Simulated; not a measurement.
# YbMn2Sb2 (P-3m1): equation of state

How stiff is YbMn2Sb2 (P-3m1)? Energies and pressures are computed at volumes on both sides of the relaxed cell and fitted.

Program: an electronic-structure code. Level of theory: DFT PBE+U (U_eff = 6 eV on Yb 4f), scalar-relativistic, plane waves, PAW. These are calculated values, not measurements.

These runs use a low cutoff (300 eV) and a coarse mesh on purpose, to show what cheap settings give: their numbers aren't properties of the material.

### Step 1. Starting point

Symmetry: P-3m1, No. 164, trigonal system. Conventional cell: a = 4.374 Å, b = 4.374 Å, c = 7.725 Å, α = 90.00°, β = 90.00°, γ = 120.00°. Yb (site symmetry -3m) is surrounded by 6 Sb at 3.22 Å. Mn (site symmetry 3m) is surrounded by 4 Sb at 2.72 to 2.74 Å and 3 Mn at 3.06 Å. Sb (site symmetry 3m) has 4 Mn at 2.72 to 2.74 Å as nearest neighbours.

As a file:

```cif
data_structure
_symmetry_space_group_name_H-M 'P 1'
_symmetry_Int_Tables_number 1
_cell_length_a 4.3735
_cell_length_b 4.3735
_cell_length_c 7.7249
_cell_angle_alpha 90.000
_cell_angle_beta 90.000
_cell_angle_gamma 120.000
_cell_volume 127.96
loop_
_atom_site_label
_atom_site_type_symbol
_atom_site_fract_x
_atom_site_fract_y
_atom_site_fract_z
_atom_site_occupancy
Yb1 Yb 0.00000 0.00000 0.00000 1
Mn1 Mn 0.33333 0.66667 0.61203 1
Mn2 Mn 0.66667 0.33333 0.38797 1
Sb1 Sb 0.33333 0.66667 0.25795 1
Sb2 Sb 0.66667 0.33333 0.74205 1
```

An earlier run at PBE+U (U_eff = 6 eV on Yb 4f) left this cell at 25.593 Å³/atom and -0.01 GPa (4×4×2 mesh).

Volume factors to run: 0.980, 1.020, 0.960, 1.040.

### Step 2. Scaling the volume by 0.980

Input file input.yaml:

```yaml
crystal:
  lattice:
    - [4.3441793805, 0.0, 0.0]
    - [-2.1720896902, 3.7621697021, 0.0]
    - [0.0, 0.0, 7.673010653]
  atoms:
    - { symbol: Yb, position: [0.0, 0.0, 0.0] }
    - { symbol: Mn, position: [0.3333333333, 0.6666666667, 0.6120253512], spin: 4.12 }
    - { symbol: Mn, position: [0.6666666667, 0.3333333333, 0.3879746488], spin: 4.12 }
    - { symbol: Sb, position: [0.3333333333, 0.6666666667, 0.2579483361] }
    - { symbol: Sb, position: [0.6666666667, 0.3333333333, 0.7420516639] }
basis:
  ecutwfc: 300
  ecutrho_ratio: 4
kpoints:
  mp_grid: { grid: [4, 4, 2] }
hamiltonian:
  xc: pbe
  hubbard:
    sites:
      - { species: Yb, l: f, u_eff: 6.0, starting_ns: start.occupation_matrices }
    ns_hold: { iters: 6 }
scf:
  occupations: { method: gaussian, width: 0.05 }
  lower_state_search: "off"
output:
  forces: true
  stress: true
  eigenvalues: true
  populations: true
magnetization:
  spin_polarized: true
relax:
  f_tol: 0.01
  max_steps: 40
  cell: { stress_tol: 0.1, fix: [volume] }
```

The open shells start from the occupation matrices of the run at the neighbouring geometry (file start.occupation_matrices).

Run with:

```sh
$ dft run input.yaml --threads 2 --pin off --max-ram 5120MiB --backend cpu --events-out ev --progress --plain --runs-dir out
```

Standard output:

```text
Warning: basis.ecutwfc = 300 eV is below the records' recommended 420 eV, and the density's cutoff is lower with it unless basis.ecutrho_ratio is high enough to keep the records' density cutoff: compare with a run at a higher cutoff
Warning: basis.ecutrho_ratio = 4 (ecutrho = 1200 eV) is below the records' recommended 1680 eV
Warning: RAYON_NUM_THREADS=2 ignored (pool sized by the plan → 2); use --threads N
Yb: projections on atomic orbitals take those of the free atom [Kr 4d10] 4f14 5s2 5p6 5d0 6s2, of charge +0.00 (hamiltonian.pseudopotentials.projection_atoms); the dataset's partial waves leave at most 1.5e-4 of an orbital's norm unspanned inside its sphere
Mn: projections on atomic orbitals take those of the free atom [Ne] 3s2 3p6 3d5 4s2, of charge +0.00 (hamiltonian.pseudopotentials.projection_atoms); the dataset's partial waves leave at most 9.0e-7 of an orbital's norm unspanned inside its sphere
Sb: projections on atomic orbitals take those of the free atom [Kr] 4d10 5s2 5p3, of charge +0.00 (hamiltonian.pseudopotentials.projection_atoms); the dataset's partial waves leave at most 3.6e-6 of an orbital's norm unspanned inside its sphere
hamiltonian.hubbard.sites[].starting_ns: atoms 0 take their starting occupation matrices from start.occupation_matrices, whose run converged (SHA-256 )
Engine: dft, aarch64-unknown-linux-gnu
Pseudopotentials: kind: paw
Pseudopotential: Yb, paw, valence charge 24, recommended cutoff 420 eV (normal), Yb.paw
Pseudopotential: Mn, paw, valence charge 15, recommended cutoff 420 eV (normal), Mn.paw
Pseudopotential: Sb, paw, valence charge 15, recommended cutoff 420 eV (normal), Sb.paw
Functional definition: PBE
  parameter kappa = 0.804
  parameter beta = 0.06672455060314922
  exchange = pbe_x(kappa = kappa, mu = beta*pi^2/3)
  correlation = pbe_c(beta = beta)
Crystal: 5 atoms, lattice volume = 125.404 Å³
Basis set: ecut = 300 eV, 1473 PW (Γ), exchange–correlation on 50×50×90 points (8 copies of the dense FFT grid, shifted against one another)
Bands: 56, of which v1, the nominal top of the filled ones, is band 42 counted from 1 (41 counted from 0)
Symmetry: 12 space group operations
Space group: P-3m1 (ITA 164), of the structure as read, at distance tolerance 5.0e-5 Å
Magnetic group: BNS 164.85 (UNI 1315), of the structure as read, at distance tolerance 5.0e-5 Å
k-points: 8 of 32
Non-local potential: Yb, projectors of the file, l = 0: 3, l = 1: 2, l = 2: 2, l = 3: 3
Non-local potential: Mn, projectors of the file, l = 0: 3, l = 1: 2, l = 2: 3, l = 3: 1
Non-local potential: Sb, projectors of the file, l = 0: 2, l = 1: 2, l = 2: 2, l = 3: 2
PAW form: soft (Blöchl's): semilocal exchange-correlation on the pseudo side does not see the compensation charge
PAW one-centre angular grid: Yb, 590 points (default); XC on 64 Gauss nodes
PAW one-centre angular grid: Mn, 590 points (default); XC on 64 Gauss nodes
PAW one-centre angular grid: Sb, 590 points (default); XC on 64 Gauss nodes
Initial density: superposition of atomic densities (chi_scale 0.1, normalization cell)
Starting moments: Σ|m| = 8.24 μB on 2 of 5 sites
Initial wavefunctions: pseudopotential atomic-orbital guess
Functional: x = pbe(κ = 0.804, μ = 0.2195149727645171), c = pbe(β = 0.06672455060314922)
SCF iter   1: F=—  HF=-34561.639524 eV  |F-HF|=—  |Δ(HF+E_count)|=         —  Δρ=4.70e-2 (↑1.87e-2 ↓4.70e-2)  dr2=6.07e0  dr2_m=4.71e-1  M=7.374 μB ∫|m|=7.620 μB  β_m=0.30  ethr=3.10e-3  ⟨swp⟩=6.1  Hψ=3288  notcnv=0
preconditioner: auto → Kerker (q_TF=auto, 2.552 Å⁻¹)  [metal: Δε(μ)=0.052 eV  Ē_g=6.752 eV  σ=0.050 eV  W_gap=0.50  n_scr=36 (ndim 8)  ℏωp=21.0 eV  f_vac=0.003  D(μ)=9.11/eV (n_scr^D=98)]
spin=Collinear: Kerker preconditioning applied to the charge; magnetization (m = ρ↑ − ρ↓) channel mixes plain (no charge-response kernel on spin).
SCF iter   2: F=—  HF=-34561.428782 eV  |F-HF|=—  |Δ(HF+E_count)|=   2.11e-1  Δρ=1.87e-2 (↑1.57e-2 ↓1.87e-2)  dr2=8.53e-1  dr2_m=2.43e-1  M=7.537 μB ∫|m|=7.840 μB  β_m=0.30  ethr=3.10e-3  ⟨swp⟩=2.1  Hψ=1384  notcnv=0  defer=99
SCF iter   3: F=—  HF=-34561.535051 eV  |F-HF|=—  |Δ(HF+E_count)|=   1.06e-1  Δρ=1.31e-2 (↑1.16e-2 ↓1.31e-2)  dr2=4.82e-1  dr2_m=1.22e-1  M=7.555 μB ∫|m|=7.886 μB  β_m=1.00  ethr=1.02e-3  ⟨swp⟩=1.6  Hψ=966  notcnv=0  defer=99
SCF iter   4: F=—  HF=-34561.642785 eV  |F-HF|=—  |Δ(HF+E_count)|=   1.08e-1  Δρ=6.74e-3 (↑3.76e-3 ↓6.74e-3)  dr2=7.71e-2  dr2_m=2.01e-2  M=7.725 μB ∫|m|=8.126 μB  β_m=1.00  ethr=5.73e-4  ⟨swp⟩=2.1  Hψ=1375  notcnv=0  defer=99
SCF iter   5: F=—  HF=-34561.629034 eV  |F-HF|=—  |Δ(HF+E_count)|=   1.38e-2  Δρ=2.44e-3 (↑1.93e-3 ↓2.44e-3)  dr2=3.04e-2  dr2_m=3.01e-4  M=7.760 μB ∫|m|=8.176 μB  β_m=1.00  ethr=9.17e-5  ⟨swp⟩=2.2  Hψ=1202  notcnv=0  defer=98
SCF iter   6: F=—  HF=-34561.638066 eV  |F-HF|=—  |Δ(HF+E_count)|=   9.03e-3  Δρ=3.40e-3 (↑9.67e-4 ↓3.40e-3)  dr2=2.93e-2  dr2_m=3.11e-3  M=7.664 μB ∫|m|=8.109 μB  β_m=0.30  ethr=3.61e-5  ⟨swp⟩=2.1  Hψ=1629  notcnv=0  defer=94
Mixer restart at iter 6: flushing history
spin-set hold released at iteration 6 (site moments contracting): the magnetisation degrees of freedom join the quasi-Newton model from the next iteration; the mixer history was flushed
SCF iter   7: F=—  HF=-34561.639939 eV  |F-HF|=—  |Δ(HF+E_count)|=   1.87e-3  Δρ=2.04e-3 (↑1.35e-3 ↓2.04e-3)  dr2=5.84e-3  dr2_m=2.94e-3  M=7.650 μB ∫|m|=8.100 μB  β_m=0.30  ethr=3.49e-5  ⟨swp⟩=2.0  Hψ=1042  notcnv=0  defer=92
Mixer restart at iter 7: flushing history
SCF iter   8: F=—  HF=-34561.643751 eV  |F-HF|=—  |Δ(HF+E_count)|=         —  Δρ=1.66e-3 (↑1.34e-3 ↓1.66e-3)  dr2=2.76e-3  dr2_m=2.46e-3  M=7.604 μB ∫|m|=8.064 μB  β_m=0.30  ethr=6.95e-6  ⟨swp⟩=2.1  Hψ=1421  notcnv=0  defer=92
SCF iter   9: F=—  HF=-34561.644263 eV  |F-HF|=—  |Δ(HF+E_count)|=   5.12e-4  Δρ=1.42e-3 (↑1.24e-3 ↓1.42e-3)  dr2=1.83e-3  dr2_m=1.92e-3  M=7.592 μB ∫|m|=8.055 μB  β_m=0.54  ethr=3.28e-6  ⟨swp⟩=1.1  Hψ=803  notcnv=0  defer=92
SCF iter  10: F=—  HF=-34561.646160 eV  |F-HF|=—  |Δ(HF+E_count)|=   1.90e-3  Δρ=8.09e-4 (↑5.95e-4 ↓8.09e-4)  dr2=2.23e-3  dr2_m=1.85e-4  M=7.568 μB ∫|m|=8.031 μB  β_m=0.49  ethr=2.18e-6  ⟨swp⟩=2.0  Hψ=1302  notcnv=0  defer=92
SCF iter  11: F=—  HF=-34561.645366 eV  |F-HF|=—  |Δ(HF+E_count)|=   7.94e-4  Δρ=2.52e-4 (↑1.55e-4 ↓2.52e-4)  dr2=1.47e-4  dr2_m=1.67e-5  M=7.565 μB ∫|m|=8.027 μB  β_m=0.59  ethr=2.18e-6  ⟨swp⟩=2.0  Hψ=1427  notcnv=0  defer=92
SCF iter  12: F=—  HF=-34561.645393 eV  |F-HF|=—  |Δ(HF+E_count)|=   2.74e-5  Δρ=1.92e-4 (↑9.23e-5 ↓1.92e-4)  dr2=1.31e-4  dr2_m=1.74e-5  M=7.566 μB ∫|m|=8.029 μB  β_m=0.64  ethr=1.75e-7  ⟨swp⟩=2.1  Hψ=1513  notcnv=0  defer=91
SCF iter  13: F=—  HF=-34561.645402 eV  |F-HF|=—  |Δ(HF+E_count)|=   9.38e-6  Δρ=1.18e-4 (↑1.18e-4 ↓6.80e-5)  dr2=3.20e-5  dr2_m=4.13e-6  M=7.565 μB ∫|m|=8.028 μB  β_m=0.57  ethr=1.56e-7  ⟨swp⟩=2.1  Hψ=1047  notcnv=0  defer=91
SCF iter  14: F=—  HF=-34561.645402 eV  |F-HF|=—  |Δ(HF+E_count)|=   5.63e-7  Δρ=5.35e-5 (↑5.35e-5 ↓4.09e-5)  dr2=4.09e-6  dr2_m=1.72e-6  M=7.565 μB ∫|m|=8.027 μB  β_m=0.73  ethr=3.81e-8  ⟨swp⟩=2.1  Hψ=1257  notcnv=0  defer=91
SCF iter  15: F=—  HF=-34561.645402 eV  |F-HF|=—  |Δ(HF+E_count)|=   5.01e-7  Δρ=9.44e-6 (↑9.44e-6 ↓8.31e-6)  dr2=6.52e-7  dr2_m=1.73e-8  M=7.565 μB ∫|m|=8.028 μB  β_m=0.86  ethr=4.86e-9  ⟨swp⟩=2.2  Hψ=1283  notcnv=0  defer=91
SCF iter  16: F=—  HF=-34561.645403 eV  |F-HF|=—  |Δ(HF+E_count)|=   2.07e-7  Δρ=1.42e-5 (↑7.15e-6 ↓1.42e-5)  dr2=4.64e-7  dr2_m=1.10e-7  M=7.565 μB ∫|m|=8.028 μB  β_m=0.93  ethr=7.76e-10  ⟨swp⟩=2.0  Hψ=1438  notcnv=0  defer=91
iter 17 did not close the SCF: its close was put off until two iterations running show no level that it waits for move by more than its bar (scf_convergence_deferred on its scf_iter line)
SCF iter  17: F=-34561.645403 eV  HF=-34561.645403 eV  |F-HF|=7.96e-8  |Δ(HF+E_count)|=   4.64e-8  Δρ=5.19e-6 (↑2.34e-6 ↓5.19e-6)  dr2=9.11e-8  dr2_m=1.23e-8  M=7.565 μB ∫|m|=8.028 μB  β_m=0.90  ethr=1.19e-10  ⟨swp⟩=9.4  Hψ=3660  notcnv=0
iter 18 did not close the SCF: its close was put off until two iterations running show no level that it waits for move by more than its bar (scf_convergence_deferred on its scf_iter line)
SCF iter  18: F=-34561.645403 eV  HF=-34561.645403 eV  |F-HF|=2.10e-8  |Δ(HF+E_count)|=   2.31e-9  Δρ=1.55e-6 (↑1.55e-6 ↓1.55e-6)  dr2=2.57e-8  dr2_m=1.30e-10  M=7.565 μB ∫|m|=8.028 μB  β_m=0.95  ethr=1.08e-10  ⟨swp⟩=2.0  Hψ=2190  notcnv=0
SCF iter  19: F=-34561.645403 eV  HF=-34561.645403 eV  |F-HF|=3.13e-9  |Δ(HF+E_count)|=  6.18e-10  Δρ=8.59e-7 (↑8.59e-7 ↓4.39e-7)  dr2=2.84e-9  dr2_m=7.52e-11  M=7.565 μB ∫|m|=8.028 μB  ethr=3.06e-11  ⟨swp⟩=1.9  Hψ=2013  notcnv=0
SCF 1 converged in 19 iterations: F = -34561.645403 eV  dr2 = 2.84e-9
relax step   1: F+E_penalty+E_count = -34561.64540265 eV  Δ(F+E_penalty+E_count) = +0.000e0 eV  max|allowed force component| = 1.400e-1 eV/Å  Δτ_max = 0.0000 Å  P = +0.255 GPa  Ω = 125.404 Å³  fix = [volume]  reactions: volume +0.255 GPa  (19 SCF iters, dr2 threshold 1.00e-7 eV, accepted)
[... from here on, the SCF cycles and remarks between the steps are left out ...]
relax step   2: F+E_penalty+E_count = -34561.64701014 eV  Δ(F+E_penalty+E_count) = -1.607e-3 eV  max|allowed force component| = 9.264e-2 eV/Å  Δτ_max = 0.0334 Å  P = +0.340 GPa  Ω = 125.404 Å³  energy of the carried Pulay correction = +1.824e-15 eV  fix = [volume]  reactions: volume +0.340 GPa  (9 SCF iters, dr2 threshold 5.00e-7 eV, accepted)
relax step   3: F+E_penalty+E_count = -34561.64825041 eV  Δ(F+E_penalty+E_count) = -1.240e-3 eV  max|allowed force component| = 2.856e-3 eV/Å  Δτ_max = 0.0130 Å  P = +0.281 GPa  Ω = 125.404 Å³  energy of the carried Pulay correction = -9.121e-16 eV  fix = [volume]  reactions: volume +0.281 GPa  (9 SCF iters, dr2 threshold 5.00e-7 eV, accepted)
relax step   4: F+E_penalty+E_count = -34561.63982798 eV  Δ(F+E_penalty+E_count) = +8.422e-3 eV  max|allowed force component| = 3.295e-3 eV/Å  Δτ_max = 0.0000 Å  P = +0.290 GPa  Ω = 125.404 Å³  fix = [volume]  reactions: volume +0.290 GPa  stress off target by 2.05e-1 GPa on what of the cell is left free  SCF on the basis re-selected at this cell (its energy is not comparable with the rows above)  (9 SCF iters)
relax step   5: F+E_penalty+E_count = -34561.63987710 eV  Δ(F+E_penalty+E_count) = -4.912e-5 eV  max|allowed force component| = 8.176e-3 eV/Å  Δτ_max = 0.0026 Å  P = +0.291 GPa  Ω = 125.404 Å³  energy of the carried Pulay correction = -1.221e-4 eV  fix = [volume]  reactions: volume +0.291 GPa  (7 SCF iters, dr2 threshold 1.05e-7 eV, accepted)
relax step   6: F+E_penalty+E_count = -34561.63989165 eV  Δ(F+E_penalty+E_count) = -1.455e-5 eV  max|allowed force component| = 2.211e-2 eV/Å  Δτ_max = 0.0034 Å  P = +0.267 GPa  Ω = 125.404 Å³  energy of the carried Pulay correction = -9.456e-5 eV  fix = [volume]  (7 SCF iters, dr2 threshold 2.99e-8 eV, rejected (line search))
relax step   7: F+E_penalty+E_count = -34561.63994049 eV  Δ(F+E_penalty+E_count) = -6.339e-5 eV  max|allowed force component| = 1.061e-3 eV/Å  Δτ_max = 0.0005 Å  P = +0.294 GPa  Ω = 125.404 Å³  energy of the carried Pulay correction = -1.015e-4 eV  fix = [volume]  reactions: volume +0.294 GPa  (12 SCF iters, accepted)
relax step   8: F+E_penalty+E_count = -34561.64000869 eV  Δ(F+E_penalty+E_count) = -6.820e-5 eV  max|allowed force component| = 1.717e-3 eV/Å  Δτ_max = 0.0000 Å  P = +0.299 GPa  Ω = 125.404 Å³  fix = [volume]  reactions: volume +0.299 GPa  stress off target by 1.07e-1 GPa on what of the cell is left free  SCF on the basis re-selected at this cell (its energy is not comparable with the rows above)  (9 SCF iters)
relax step   9: F+E_penalty+E_count = -34561.63991270 eV  Δ(F+E_penalty+E_count) = +9.599e-5 eV  max|allowed force component| = 2.028e-4 eV/Å  Δτ_max = 0.0013 Å  P = +0.296 GPa  Ω = 125.404 Å³  energy of the carried Pulay correction = -1.519e-4 eV  fix = [volume]  reactions: volume +0.296 GPa  (7 SCF iters, dr2 threshold 2.84e-8 eV, accepted)
relax step  10: F+E_penalty+E_count = -34561.63839334 eV  Δ(F+E_penalty+E_count) = +1.519e-3 eV  max|allowed force component| = 1.466e-3 eV/Å  Δτ_max = 0.0000 Å  P = +0.303 GPa  Ω = 125.404 Å³  fix = [volume]  reactions: volume +0.303 GPa  stress off target by 5.49e-2 GPa on what of the cell is left free  SCF on the basis re-selected at this cell (its energy is not comparable with the rows above)  (11 SCF iters)
basis re-selected at this cell: Δ(F+E_penalty+E_count) = +1.519e-3 eV, ΔP = +0.007 GPa vs the last step (what re-selecting the basis moved, of the pressure what is left beyond the Pulay correction that the steps carried, after the strain that the cell walked since its last selection, with what the two solves' SCF thresholds leave and, on support functions, any second-order correction that the steps lacked; it is no measure of the basis error at this ecutwfc). This SCF's stress stands 5.49e-2 GPa from its target on what of the cell is left free (relax.cell.stress_tol is 1.00e-1 GPa) and its largest allowed force component is 1.47e-3 eV/Å (relax.f_tol is 1.00e-2 eV/Å): within both
SCF converged after 11 iterations
Magnetization: 7.5626 μB (45.7813 up, 38.2187 down)
Absolute magnetization: 8.0344 μB (∫|ρ↑−ρ↓|, with the PAW one-centre terms)
Spin contamination: 0.2681 ħ² per cell (⟨S²⟩ above its minimum at these occupations)
Per-site moments (μB) at R_I (Å): [(0.027305353280407535, 1.3189340870632034), (3.5788872767853706, 1.115146731627607), (3.5788872767853706, 1.1151467316276065), (-0.06499259248820854, 1.115146731627607), (-0.06499259248820759, 1.1151467316276065)]
Free energy (F): -34561.638393 eV
Harris-Foulkes:  -34561.638393 eV  (|F-HF|=0.00e0)
Internal energy: -34561.625286 eV  (E = F + TS)
E sigma→0 (E₀):  -34561.631840 eV
Entropy (-TS):   -0.013107 eV (-2.621 meV/atom)
Fermi energy:    10.998645 eV
--- Per-component energies (eV) ---
  E_band       = -899.261520
  E_kinetic    = 1374.410577
  E_local      = -14053.851956  (includes V_loc(G=0)·N_el)
  E_nonlocal   = 1796.001908
  E_hartree    = 6113.912598
  E_xc         = -662.789458
  E_vxc        = -680.702045  (∫ρ·V_xc dr)
  E_hubbard    = 0.118859  (on-site DFT+U / exact-exchange correction)
  E_vhub       = -41.642996  (the Hubbard potential's part of the band-sum identity)
  E_paw        = -19133.962282  (= ΣΔE_a)
  E_vpaw       = -1521.302102  (= ΣTr[D̂ρ^β])
  E_aug_tail   = -0.000026  (compensation charges beyond the density's cutoff)
  E_ewald      = -9995.465506
  E_smearing   = -0.013107  (= −TS)
  E_closure    = 0.000000  (closes the sum)
  Σ components = -34561.638393   (vs F -34561.638393, Δ=0.00e0)
--- Specified on-site occupations, and those of the state reported ---
  electrons in the specified blocks: 13.9618 specified, 13.9602 found
  site 0 (l=f) ↓: largest change of an orbital's occupation 0.0003; electrons 6.9812 specified, 6.9799 found; spectral distance 0.0005
  site 0 (l=f) ↑: largest change of an orbital's occupation 0.0002; electrons 6.9807 specified, 6.9803 found; spectral distance 0.0002
--- Forces (eV/Å), atoms counted from 1 ---
  atom   1  Yb    -0.00000000     0.00000000     0.00000000
  atom   2  Mn     0.00000000    -0.00000000    -0.00146609
  atom   3  Mn    -0.00000000     0.00000000     0.00146609
  atom   4  Sb     0.00000000    -0.00000000     0.00054132
  atom   5  Sb    -0.00000000     0.00000000    -0.00054132
  max |Σ_I F_I| component: 9.25e-18 eV/Å
--- Stress (GPa, compression-positive) ---
        0.275149       0.000000      -0.000000
        0.000000       0.275149       0.000000
       -0.000000       0.000000       0.357548
  P = ⅓ Tr σ = 0.3026 GPa (3.026 kbar)
--- Band table (eV; the first three rows and the last of 16) ---
  k-point 0 ↑: bands = ["-70.1024", "-70.0966", "-39.5250", "-38.9000", "-38.9000", "-38.8776", "-38.8776", "-38.7552", "-38.7355", "-17.5831", "-17.5831", "-17.5814", "-17.5814", "-17.5642", "-17.5632", "-17.5506", "-17.5506", "-17.5474", "-17.5474", "-12.0876", "-12.0468", "-12.0468", "0.4087", "1.4909", "5.9485", "7.4460", "7.5175", "7.5175", "7.6993", "7.6993", "8.5355", "8.5355", "8.8827", "8.9277", "8.9277", "8.9424", "9.0202", "9.0202", "9.0208", "9.0527", "9.1725", "9.1725", "11.1635", "11.1635", "12.0825", "12.4476", "12.7509", "12.7509", "13.7162", "14.1094", "14.1602", "14.1602", "14.8933", "14.8933", "16.3694", "16.3694"]
[... 3 lines left out ...]
Occupation matrices written to <dir>
--- Relaxed structure (7 steps of the walk, 6 accepted, 3 SCFs on fresh bases) ---
  F+E_penalty+E_count = -34561.63839334 eV   max|allowed force component| = 1.466e-3 eV/Å   (the final SCF, on the basis selected at the relaxed cell)
  cell:  # Å, volume = 125.4042 Å³
    - [4.333637410462906, -2.8797513045786792e-11, 7.821621227396707e-19]
    - [-2.1668187052065138, 3.753040088265885, -3.910810613698358e-19]
    - [1.3815125423000934e-18, -9.181192802857617e-30, 7.7103866608239695]
  atoms:
    - { symbol: Yb, position: [1.5036862429300163e-35, 1.834380029030864e-35, 1.2293165391261302e-19] }
    - { symbol: Mn, position: [0.3333333333333333, 0.6666666666666665, 0.6088148236394498] }
    - { symbol: Mn, position: [0.6666666666666667, 0.33333333333333326, 0.39118517636054995] }
    - { symbol: Sb, position: [0.3333333333333333, 0.6666666666666665, 0.2581986827132529] }
    - { symbol: Sb, position: [0.6666666666666667, 0.33333333333333326, 0.7418013172867467] }
--- Löwdin populations: 5 sites ---
  site symbol       q [e]    m [muB]
     0     Yb     24.1590     0.1123
     1     Mn     14.2939     3.8172
     2     Mn     14.2939     3.8172
     3     Sb     15.4285    -0.1086
     4     Sb     15.4285    -0.1086
  spilling = 0.004716 (of n_electrons = 84.000000)
```

Run time: 33 s. Hardware: 2 threads of Arm Neoverse V1, shared host; peak memory 0.46 GiB.

Relaxation path:

| step | energy from step 1 (meV/atom) | largest force component (eV/Å) | pressure (GPa) | volume (Å³/atom) |
| --- | --- | --- | --- | --- |
| 1 | 0.0 | 0.140 | 0.25 | 25.081 |
| 2 | -0.3 | 0.093 | 0.34 | 25.081 |
| 3 | -0.6 | 0.003 | 0.28 | 25.081 |
| 4 | 1.1 | 0.003 | 0.29 | 25.081 |
| 5 | 1.1 | 0.008 | 0.29 | 25.081 |
| 6 | 1.1 | 0.022 | 0.27 | 25.081 |
| 7 | 1.1 | 0.001 | 0.29 | 25.081 |
| 8 | 1.1 | 0.002 | 0.30 | 25.081 |
| 9 | 1.1 | 0.000 | 0.30 | 25.081 |
| 10 | 1.4 | 0.001 | 0.30 | 25.081 |

Step 1 is the start. Step 6 was tried and not accepted. Steps 4, 8 repeat a cell on a basis chosen anew, so the energy can jump there without a move. Step 10 repeats the geometry before it on a plane-wave basis chosen anew for the final cell, which shifts the energy by +0.3 meV/atom.

Read off: volume 25.081 Å³/atom, pressure 0.30 GPa, a metal on this mesh, moments in the atoms' spheres Mn 3.58; Sb -0.06 μB.

[end of part 1 of 4]
